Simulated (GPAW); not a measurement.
Runs of GPAW 26.7.0 on Ga3Se. The structure is cubic, space group Pm-3m (No. 221). Conventional cell: a = 4.432 Å, b = 4.432 Å, c = 4.432 Å, α = 90.00°, β = 90.00°, γ = 90.00°. Se (site symmetry m-3m) has 12 Ga at 3.13 Å as nearest neighbours. Ga (site symmetry 4/mmm) has 4 Se at 3.13 Å and 8 Ga at 3.13 Å as nearest neighbours. The cell comes from a database or a generator and needn't be the stable form of this composition.

| task | level | potentials or basis | cell | smearing | band path | band points | optimizer | fmax | max steps | gap on the mesh (eV) | pressure (GPa) | relaxed volume (Å³/atom) |
| --- | --- | --- | --- | --- | --- | --- | --- | --- | --- | --- | --- | --- |
| band structure | PBE | GPAW PAW data sets (gpaw-data 1.2.1), pw | as given | fermi-dirac 0.05 eV | GXMGRX,MR | 100 | - | - | - | - | -0.9 | - |
| relaxation of cell and atoms | PBEsol+D3(BJ) | PAW data sets generated in the run's folder for this functional, pw | relaxed | fermi-dirac 0.05 eV | - | - | BFGS | 0.02 eV/Å | 60 | none | 0.0 | (b) |
| relaxation of cell and atoms | PBEsol+D4 | PAW data sets generated in the run's folder for this functional, pw | relaxed | fermi-dirac 0.05 eV | - | - | BFGS | 0.02 eV/Å | 60 | none | 0.0 | (c) |
| relaxation of cell and atoms | PBEsol | PAW data sets generated in the run's folder for this functional, pw | relaxed | fermi-dirac 0.05 eV | - | - | BFGS | 0.02 eV/Å | 60 | none | -0.1 | 19.91 |
| relaxation of cell and atoms | PBEsol+D3(BJ)+ATM | PAW data sets generated in the run's folder for this functional, pw | relaxed | fermi-dirac 0.05 eV | - | - | BFGS | 0.02 eV/Å | 60 | none | 0.0 | 19.06 |
| relaxation of cell and atoms | PBEsol+D3 | PAW data sets generated in the run's folder for this functional, pw | relaxed | fermi-dirac 0.05 eV | - | - | BFGS | 0.02 eV/Å | 60 | none | 0.0 | 19.39 |
| single point | PBEsol | PAW data sets generated in the run's folder for this functional, pw | as given | gaussian 0.05 eV | - | - | - | - | - | none | -3.9 | - |
| single point | LDA | the program's PAW data sets (release 1.2.1) made for this functional, pw | as given | gaussian 0.1 eV | - | - | - | - | - | none | (a) | - |
| single point | TB-mBJ | GPAW PAW data sets for LDA (gpaw-data 1.2.1), pw | as given | fermi-dirac 0.05 eV | - | - | - | - | - | none | - | - |

Alike in all rows: no spin polarisation; k mesh 6 × 6 × 6; cutoff (eV) 600.

Problem. Estimate the missing entries.

Solution. (a) -5.2; (b) 18.95; (c) 19.13.

Caveats: the real-space grid changes only in steps as the cell moves (some runs); pairwise dispersion overbinds metals, which lowers pressure and volume (some runs); a model potential gives levels but no total energy (some runs); the PAW data sets were made with another functional, which shifts forces and pressure a little (some runs).

A k mesh can miss the band edges, and the runs leave out spin-orbit coupling on Ga, Se.

A gap of «none» marks a metal or a gap under the smearing width.

Not every run made on this cell is shown here.

Cost: 9 timed runs behind this (inputs of 4 atoms) took 16 to 90 s of wall time each (median 72 s), on one thread of Arm Neoverse V1 or Arm Neoverse V2. Among them: LDA single point, 16 s; PBEsol single point, 18 s; PBE band structure, 69 s; PBEsol cell relaxation, 72 s; PBEsol+D3(BJ) cell relaxation, 86 s; PBEsol+D4 cell relaxation, 90 s. The times give a sense of scale, and aren't a controlled comparison. The hosts were shared with other jobs, which can slow a run.
